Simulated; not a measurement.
# BGeF (triplet): one geometry, many settings

What do other methods and options give for BGeF (triplet) at this geometry, and how long do they take?

The runs use an electronic-structure code, Gaussian basis; the settings change from run to run.

16 further runs of the same task are left out: 8 that didn't finish, 8 set aside as unsound or not needed.

### Step 1. The geometry

The geometry is a PBE0/def2-TZVP stationary point (not a proven minimum) of the parent state, kept for this charge and spin. No spin-orbit coupling is included. The filled d shell of Ge may be among the frozen orbitals whatever the setting's name suggests; the logs give the count.

3 atoms, charge 0, spin multiplicity 3.

Atoms are counted from 1 here; the program's logs count them from 0.

Bond lengths: F1–B2 1.281 Å, B2–Ge3 1.987 Å. Angles: F1–B2–Ge3 180.0°.

### Step 2. CCSD(T) on UHF/cc-pVDZ

Input file in.yaml:

```yaml
crystal:
  periodic: [false, false, false]
  atoms:
    - {symbol: F, position_ang: [0.000000, 0.000000, -1.516500]}
    - {symbol: B, position_ang: [0.000000, 0.000000, -0.235400]}
    - {symbol: Ge, position_ang: [0.000000, 0.000000, 1.751900]}
basis:
  gaussian: {orbitals: cc-pVDZ}
magnetization: {spin_polarized: true, initial_magnetization: 2}
correlation: {method: ccsd_t, electrons: outside_noble_gas, diis_vectors: 4}
```

The run is started by

```sh
$ dft run in.yaml --threads 1 --pin off --events-out ev --progress --plain --max-ram 2393MiB
```

The program printed, shortened:

```text
Functional definition: HF
  name "HF"
  cite "Fock, Z. Phys. 61, 126 (1930) doi:10.1007/BF01340294"
  parent pbe
[...]
589 factors; integrals over basis functions are off by at most 9.4e-4 eV
[...]
mean field -59850.09949198 eV, -2199.4505884756 hartree, gradient 1.8e-6 eV, S^2 2.020104; 0 other end points of the search recorded, 0 dependent functions left out
16 core orbitals not correlated, not the lowest: weight in the atoms' cores, before any rotation towards them, 0.999 or more for the frozen orbitals, at most 0.000 for the correlated occupied ones
reference -59850.09949198 eV, -2199.4505884756 hartree; 8, 6 occupied and 31, 33 virtual orbitals, 589 factors
second order -8.39416879 eV of doubles, -0.00000000 eV of singles
cycle   1  -8.65999252 eV  change   -2.7e-1 eV  update   9.3e-2
[...]
cycle  11  -9.01588333 eV  change   -1.3e-5 eV  update   9.4e-6
perturbative correction -0.26384491 eV, -0.0096961217 hartree
Total energy: -59859.37922022 eV, -2199.7916121984 hartree
```

Run time: 3 s. Hardware: 1 thread of Arm Neoverse V1, shared host.

From the report: ⟨S²⟩ of the determinant 2.020 (pure triplet: 2.00); correlation -9.2797 eV; T1 0.020; largest double amplitude 0.08.

### Step 3. HF/def2-SVP

Input file in.yaml:

```yaml
crystal:
  periodic: [false, false, false]
  atoms:
    - {symbol: F, position_ang: [0.000000, 0.000000, -1.516500]}
    - {symbol: B, position_ang: [0.000000, 0.000000, -0.235400]}
    - {symbol: Ge, position_ang: [0.000000, 0.000000, 1.751900]}
basis:
  gaussian: {orbitals: def2-SVP}
magnetization: {spin_polarized: false, initial_magnetization: 2}
hamiltonian: {xc: hf}
scf: {lower_state_search: full}
output: {orbitals: {seedname: orbitals}}
```

Same command.

The program printed, shortened:

```text
Functional definition: HF
  name "HF"
  cite "Fock, Z. Phys. 61, 126 (1930) doi:10.1007/BF01340294"
  parent pbe
[...]
586 factors; integrals over basis functions are off by at most 8.6e-4 eV
[...]
mean field -59840.78117917 eV, -2199.1081467961 hartree, gradient 6.4e-5 eV, S^2 2.000000; 8 other end points of the search recorded, 0 dependent functions left out
reference -59840.78117917 eV, -2199.1081467961 hartree; 24, 22 occupied and 36, 38 virtual orbitals, 586 factors
Total energy: -59840.78117917 eV, -2199.1081467961 hartree
```

Wall time 2.1 s (1 thread of Arm Neoverse V1, shared host).

### Step 4. CCSD on UHF/6-31G

Input file in.yaml:

```yaml
crystal:
  periodic: [false, false, false]
  atoms:
    - {symbol: F, position_ang: [0.000000, 0.000000, -1.516500]}
    - {symbol: B, position_ang: [0.000000, 0.000000, -0.235400]}
    - {symbol: Ge, position_ang: [0.000000, 0.000000, 1.751900]}
basis:
  gaussian: {orbitals: 6-31G}
magnetization: {spin_polarized: true, initial_magnetization: 2}
correlation: {method: ccsd, electrons: valence}
scf: {lower_state_search: light}
```

The command is unchanged.

The program printed, shortened:

```text
Functional definition: HF
  name "HF"
  cite "Fock, Z. Phys. 61, 126 (1930) doi:10.1007/BF01340294"
  parent pbe
[...]
451 factors; integrals over basis functions are off by at most 4.0e-4 eV
[...]
mean field -59840.34281757 eV, -2199.0920373043 hartree, gradient 3.1e-6 eV, S^2 2.010430; 0 other end points of the search recorded, 0 dependent functions left out
11 core orbitals not correlated: weight in the atoms' cores, before any rotation towards them, 1.000 or more for the frozen orbitals, at most 0.000 for the correlated occupied ones
reference -59840.34281757 eV, -2199.0920373043 hartree; 13, 11 occupied and 23, 25 virtual orbitals, 451 factors
second order -9.74062969 eV of doubles, -0.00000000 eV of singles
cycle   1  -9.35741945 eV  change    3.8e-1 eV  update   9.6e-2
[...]
cycle  10  -9.74963043 eV  change    2.1e-5 eV  update   1.4e-5
Total energy: -59850.09244799 eV, -2199.4503296141 hartree
```

Wall time 2 s (1 thread of Arm Neoverse V1, shared host).

From the report: ⟨S²⟩ of the determinant 2.010 (pure triplet: 2.00); correlation -9.7496 eV; T1 0.016; largest double amplitude 0.09.

### Step 5. BCCD(T) on ROHF/6-31G

Changes to in.yaml since step 4:

```diff
@@ -8,4 +8,3 @@
   gaussian: {orbitals: 6-31G}
-magnetization: {spin_polarized: true, initial_magnetization: 2}
-correlation: {method: ccsd, electrons: valence}
-scf: {lower_state_search: light}
+magnetization: {spin_polarized: false, initial_magnetization: 2}
+correlation: {method: bccd_t, electrons: valence}
```

Same command.

The program printed, shortened:

```text
Functional definition: HF
  name "HF"
  cite "Fock, Z. Phys. 61, 126 (1930) doi:10.1007/BF01340294"
  parent pbe
[...]
451 factors; integrals over basis functions are off by at most 4.0e-4 eV
[...]
mean field -59840.28278084 eV, -2199.0898309953 hartree, gradient 3.8e-6 eV, S^2 2.000000; 2 other end points of the search recorded, 0 dependent functions left out
[...]
determinant -59840.28278084 eV, -2199.0898309953 hartree, with singles and doubles -59850.09114746 eV, -2199.4502818202 hartree
determinant -59837.55937284 eV, -2198.9897475973 hartree, with singles and doubles -59847.71463026 eV, -2199.3629464240 hartree
determinant -59837.15892808 eV, -2198.9750315237 hartree, with singles and doubles -59846.62700255 eV, -2199.3229768428 hartree
11 core orbitals not correlated: weight in the atoms' cores, before any rotation towards them, 1.000 or more for the frozen orbitals, at most 0.000 for the correlated occupied ones
reference -59840.28278084 eV, -2199.0898309953 hartree; 13, 11 occupied and 23, 25 virtual orbitals, 451 factors
second order -9.76533497 eV of doubles, -0.03436567 eV of singles
cycle   1  -9.77557624 eV  change    3.3e-2 eV  update   1.5e-2
[...]
cycle   8  -9.76805617 eV  change   -7.8e-7 eV  update   1.0e-5
perturbative correction -0.25628763 eV, -0.0094183965 hartree
Total energy: -59850.30712463 eV, -2199.4582188350 hartree
```

Wall time 3.8 s (1 thread of Arm Neoverse V1, shared host).

From the report: correlation -10.0243 eV; largest double amplitude 0.09.

### Step 6. CASSCF(2,10)/6-31G

Changes to in.yaml since step 5:

```diff
@@ -9,2 +9,2 @@
 magnetization: {spin_polarized: false, initial_magnetization: 2}
-correlation: {method: bccd_t, electrons: valence}
+correlation: {active_space: {window: {electrons: 2, orbitals: 10}, states: [{multiplicity: 3, weights: [0.5, 1, 1, 0.5]}], root: 1}}
```

Launched as before.

The program printed:

```text
Functional definition: HF
  name "HF"
  cite "Fock, Z. Phys. 61, 126 (1930) doi:10.1007/BF01340294"
  parent pbe
  exchange = exact_x
  correlation = 0
774 factors; integrals over basis functions are off by at most 1.1e-7 eV
mean field evaluation 1: about -59839.1006 eV, gradient 2.0e1 eV
mean field evaluation 2: about -59839.1778 eV, gradient 2.0e1 eV
mean field evaluation 4: about -59840.2589 eV, gradient 1.8e0 eV
mean field evaluation 8: about -59840.2824 eV, gradient 2.4e-1 eV
mean field -59840.28299437 eV, -2199.0898388423 hartree, gradient 2.0e-6 eV, S^2 2.000000; 0 other end points of the search recorded, 0 dependent functions left out
reference -59840.28299437 eV, -2199.0898388423 hartree; 24, 22 occupied and 23, 25 virtual orbitals, 774 factors
state -59840.45678094 eV, -2199.0962253810 hartree
state -59837.20598733 eV, -2198.9767609193 hartree
state -59837.20598733 eV, -2198.9767609193 hartree
state -59837.09245115 eV, -2198.9725885418 hartree
Total energy: -59837.20598733 eV, -2198.9767609193 hartree
```

Run time: 14 s. Hardware: 1 thread of Arm Neoverse V1, shared host.

From the report: 100 determinants; active occupations (of the averaged states) 0.58, 0.58, 0.42, 0.42, 0.00, 0.00, 0.00, 0.00, 0.00, 0.00.

### Step 7. BCCD(T) on UHF/6-31G

Input file in.yaml:

```yaml
crystal:
  periodic: [false, false, false]
  atoms:
    - {symbol: F, position_ang: [0.000000, 0.000000, -1.516500]}
    - {symbol: B, position_ang: [0.000000, 0.000000, -0.235400]}
    - {symbol: Ge, position_ang: [0.000000, 0.000000, 1.751900]}
basis:
  gaussian: {orbitals: 6-31G}
magnetization: {spin_polarized: true, initial_magnetization: 2}
correlation: {method: bccd_t, electrons: valence, diis_vectors: 4}
scf: {omitted_lower_state_checks: [cluster_reference]}
output: {forces: true}
```

Same command.

The program printed, shortened:

```text
Functional definition: HF
  name "HF"
  cite "Fock, Z. Phys. 61, 126 (1930) doi:10.1007/BF01340294"
  parent pbe
[...]
451 factors; integrals over basis functions are off by at most 4.0e-4 eV
[...]
mean field -59840.34281757 eV, -2199.0920373043 hartree, gradient 3.1e-6 eV, S^2 2.010430; 0 other end points of the search recorded, 0 dependent functions left out
11 core orbitals not correlated: weight in the atoms' cores, before any rotation towards them, 1.000 or more for the frozen orbitals, at most 0.000 for the correlated occupied ones
reference -59840.34281757 eV, -2199.0920373043 hartree; 13, 11 occupied and 23, 25 virtual orbitals, 451 factors
second order -9.74062969 eV of doubles, -0.00000000 eV of singles
cycle   1  -9.33443875 eV  change    4.1e-1 eV  update   9.6e-2
[...]
cycle  15  -9.70814085 eV  change    1.2e-7 eV  update   5.1e-7
perturbative correction -0.25628723 eV, -0.0094183818 hartree
[...]
Total energy: -59850.30724564 eV, -2199.4582232818 hartree
Atom 0 at     0.000000     0.000000    -1.516500 Å, force     0.000000    -0.000000    -3.094462 eV/Å
Atom 1 at     0.000000     0.000000    -0.235400 Å, force    -0.000000     0.000000     2.406797 eV/Å
Atom 2 at     0.000000     0.000000     1.751900 Å, force     0.000000    -0.000000     0.687665 eV/Å
Dipole moment:    -0.000000     0.000000    -0.185577 e Å
Checks for a lower state left out: cluster_reference
```

Run time: 9 s. Hardware: 1 thread of Arm Neoverse V1, shared host.

From the report: ⟨S²⟩ of the determinant 2.010 (pure triplet: 2.00); correlation -9.9644 eV; largest double amplitude 0.09.

### Step 8. HF/STO-3G

Input file in.yaml:

```yaml
crystal:
  periodic: [false, false, false]
  atoms:
    - {symbol: F, position_ang: [0.000000, 0.000000, -1.516500]}
    - {symbol: B, position_ang: [0.000000, 0.000000, -0.235400]}
    - {symbol: Ge, position_ang: [0.000000, 0.000000, 1.751900]}
basis:
  gaussian: {orbitals: STO-3G}
magnetization: {spin_polarized: true, initial_magnetization: 2}
hamiltonian: {xc: hf}
scf: {lower_state_search: full}
output: {orbitals: {seedname: orbitals}}
```

Launched as before.

The program printed:

```text
Functional definition: HF
  name "HF"
  cite "Fock, Z. Phys. 61, 126 (1930) doi:10.1007/BF01340294"
  parent pbe
  exchange = exact_x
  correlation = 0
310 factors; integrals over basis functions are off by at most 3.7e-5 eV
mean field evaluation 1: about -59158.4190 eV, gradient 1.3e1 eV
mean field evaluation 2: about -59158.4503 eV, gradient 1.3e1 eV
mean field evaluation 4: about -59159.7425 eV, gradient 1.4e0 eV
mean field evaluation 8: about -59159.7798 eV, gradient 1.3e-2 eV
mean field evaluation 16: about -59159.6696 eV, gradient 7.8e-1 eV
mean field evaluation 32: about -59095.4176 eV, gradient 1.2e2 eV
mean field evaluation 64: about -59159.7798 eV, gradient 3.4e-4 eV
mean field evaluation 96: about -59148.3851 eV, gradient 1.7e1 eV
mean field -59159.77978056 eV, -2174.0818069967 hartree, gradient 1.8e-5 eV, S^2 2.005817; 5 other end points of the search recorded, 0 dependent functions left out
reference -59159.77978056 eV, -2174.0818069967 hartree; 24, 22 occupied and 4, 6 virtual orbitals, 310 factors
Total energy: -59159.77978056 eV, -2174.0818069967 hartree
```

Run time: 0.54 s. Hardware: 1 thread of Arm Neoverse V1, shared host.

From the report: ⟨S²⟩ of the determinant 2.006 (pure triplet: 2.00).

### Step 9. BCCD on ROHF/cc-pVDZ

Input file in.yaml:

```yaml
crystal:
  periodic: [false, false, false]
  atoms:
    - {symbol: F, position_ang: [0.000000, 0.000000, -1.516500]}
    - {symbol: B, position_ang: [0.000000, 0.000000, -0.235400]}
    - {symbol: Ge, position_ang: [0.000000, 0.000000, 1.751900]}
basis:
  gaussian: {orbitals: cc-pVDZ}
magnetization: {spin_polarized: false, initial_magnetization: 2}
hamiltonian: {pseudopotentials: {relativity: scalar}}
correlation: {method: bccd, electrons: outside_noble_gas, diis_vectors: 4}
accuracy: high
```

The command is unchanged.

The program printed, shortened:

```text
Functional definition: HF
  name "HF"
  cite "Fock, Z. Phys. 61, 126 (1930) doi:10.1007/BF01340294"
  parent pbe
[...]
1049 factors; integrals over basis functions are off by at most 4.4e-9 eV
[...]
mean field -60318.15846816 eV, -2216.6514385886 hartree, gradient 1.5e-8 eV, S^2 2.000000; 2 other end points of the search recorded, 0 dependent functions left out
determinant -60318.15846816 eV, -2216.6514385886 hartree, with singles and doubles -60327.27197958 eV, -2216.9863539560 hartree
determinant -60315.15051336 eV, -2216.5408982887 hartree, with singles and doubles -60324.55480697 eV, -2216.8864997044 hartree
determinant -60314.83372136 eV, -2216.5292563974 hartree, with singles and doubles -60323.76355218 eV, -2216.8574216271 hartree
16 core orbitals not correlated, not the lowest: weight in the atoms' cores, before any rotation towards them, 0.999 or more for the frozen orbitals, at most 0.000 for the correlated occupied ones
reference -60318.15846816 eV, -2216.6514385886 hartree; 8, 6 occupied and 31, 33 virtual orbitals, 1049 factors
second order -8.47161312 eV of doubles, -0.04890218 eV of singles
cycle   1  -9.08666252 eV  change    2.7e-2 eV  update   1.3e-2
[...]
cycle  22  -9.08430118 eV  change  -5.7e-10 eV  update  7.7e-10
Total energy: -60327.24276933 eV, -2216.9852804992 hartree
Relativity: scalar
```

Run time: 7 s. Hardware: 1 thread of Arm Neoverse V1, shared host.

From the report: correlation -9.0843 eV; largest double amplitude 0.08.

### Step 10. BCCD(T) on ROHF/cc-pVDZ

Changes to in.yaml since step 9:

```diff
@@ -9,4 +9,4 @@
 magnetization: {spin_polarized: false, initial_magnetization: 2}
-hamiltonian: {pseudopotentials: {relativity: scalar}}
-correlation: {method: bccd, electrons: outside_noble_gas, diis_vectors: 4}
+correlation: {method: bccd_t, electrons: outside_noble_gas}
 accuracy: high
+output: {forces: true}
```

Same command.

The program printed, shortened:

```text
Functional definition: HF
  name "HF"
  cite "Fock, Z. Phys. 61, 126 (1930) doi:10.1007/BF01340294"
  parent pbe
[...]
1046 factors; integrals over basis functions are off by at most 4.4e-9 eV
[...]
mean field -59849.99529773 eV, -2199.4467594077 hartree, gradient 1.4e-8 eV, S^2 2.000000; 2 other end points of the search recorded, 0 dependent functions left out
[...]
determinant -59849.99529773 eV, -2199.4467594077 hartree, with singles and doubles -59859.10864466 eV, -2199.7816687301 hartree
determinant -59847.08643942 eV, -2199.3398608363 hartree, with singles and doubles -59856.47105925 eV, -2199.6847392542 hartree
determinant -59846.66945997 eV, -2199.3245371244 hartree, with singles and doubles -59855.60306232 eV, -2199.6528409553 hartree
16 core orbitals not correlated, not the lowest: weight in the atoms' cores, before any rotation towards them, 0.999 or more for the frozen orbitals, at most 0.000 for the correlated occupied ones
reference -59849.99529773 eV, -2199.4467594077 hartree; 8, 6 occupied and 31, 33 virtual orbitals, 1046 factors
second order -8.46763440 eV of doubles, -0.04933182 eV of singles
cycle   1  -9.08675550 eV  change    2.7e-2 eV  update   1.3e-2
[...]
cycle  21  -9.08444141 eV  change   3.8e-10 eV  update   1.1e-9
perturbative correction -0.30104666 eV, -0.0110632607 hartree
[...]
Total energy: -59859.38078580 eV, -2199.7916697326 hartree
Atom 0 at     0.000000     0.000000    -1.516500 Å, force    -0.000000    -0.000000    -1.059622 eV/Å
Atom 1 at     0.000000     0.000000    -0.235400 Å, force    -0.000000    -0.000000     0.652081 eV/Å
Atom 2 at     0.000000     0.000000     1.751900 Å, force     0.000000     0.000000     0.407541 eV/Å
Dipole moment:     0.000000     0.000000    -0.227788 e Å
```

Run time: 20 s. Hardware: 1 thread of Arm Neoverse V1, shared host; peak memory 0.35 GiB.

From the report: correlation -9.3855 eV; largest double amplitude 0.08.

### Step 11. All runs side by side

Where basis and cores are those of an earlier UCCSDT(Q)/cc-pVDZ run (-59859.4368 eV), and the state is the same kind, the miss against it is given.

```tsv
level	correlated	functions	energy (eV)	from UCCSDT(Q) (meV)	time
CCSD(T) on UHF/cc-pVDZ	outside noble gas	55	-59859.3792	57.6	3 s
HF/def2-SVP		60	-59840.7812		2.1 s
CCSD on UHF/6-31G	valence	47	-59850.0924		2 s
BCCD(T) on ROHF/6-31G	valence	47	-59850.3071		3.8 s
CASSCF(2,10)/6-31G (excited root 1 of an average)		47	-59837.2060		14 s
BCCD(T) on UHF/6-31G	valence	47	-59850.3072		9 s
HF/STO-3G		28	-59159.7798		0.54 s
BCCD on ROHF/cc-pVDZ (relativity set)	outside noble gas	55	-60327.2428		7 s
BCCD(T) on ROHF/cc-pVDZ	outside noble gas	55	-59859.3808	56.0	20 s
```

### Step 12. Results

| quantity | value |
| --- | --- |
| runs | 9 |
| quickest | HF/STO-3G, 0.54 s |
| slowest | BCCD(T) on ROHF/cc-pVDZ, 20 s |

**Reading.** Total energies in different bases, with other cores or another treatment of relativity can't be set against each other. BCCD(T) on ROHF/cc-pVDZ took 36 times as long as HF/STO-3G; the jobs differ in more than the method. Among the correlated runs with a miss given, it spans +56 to +58 meV.
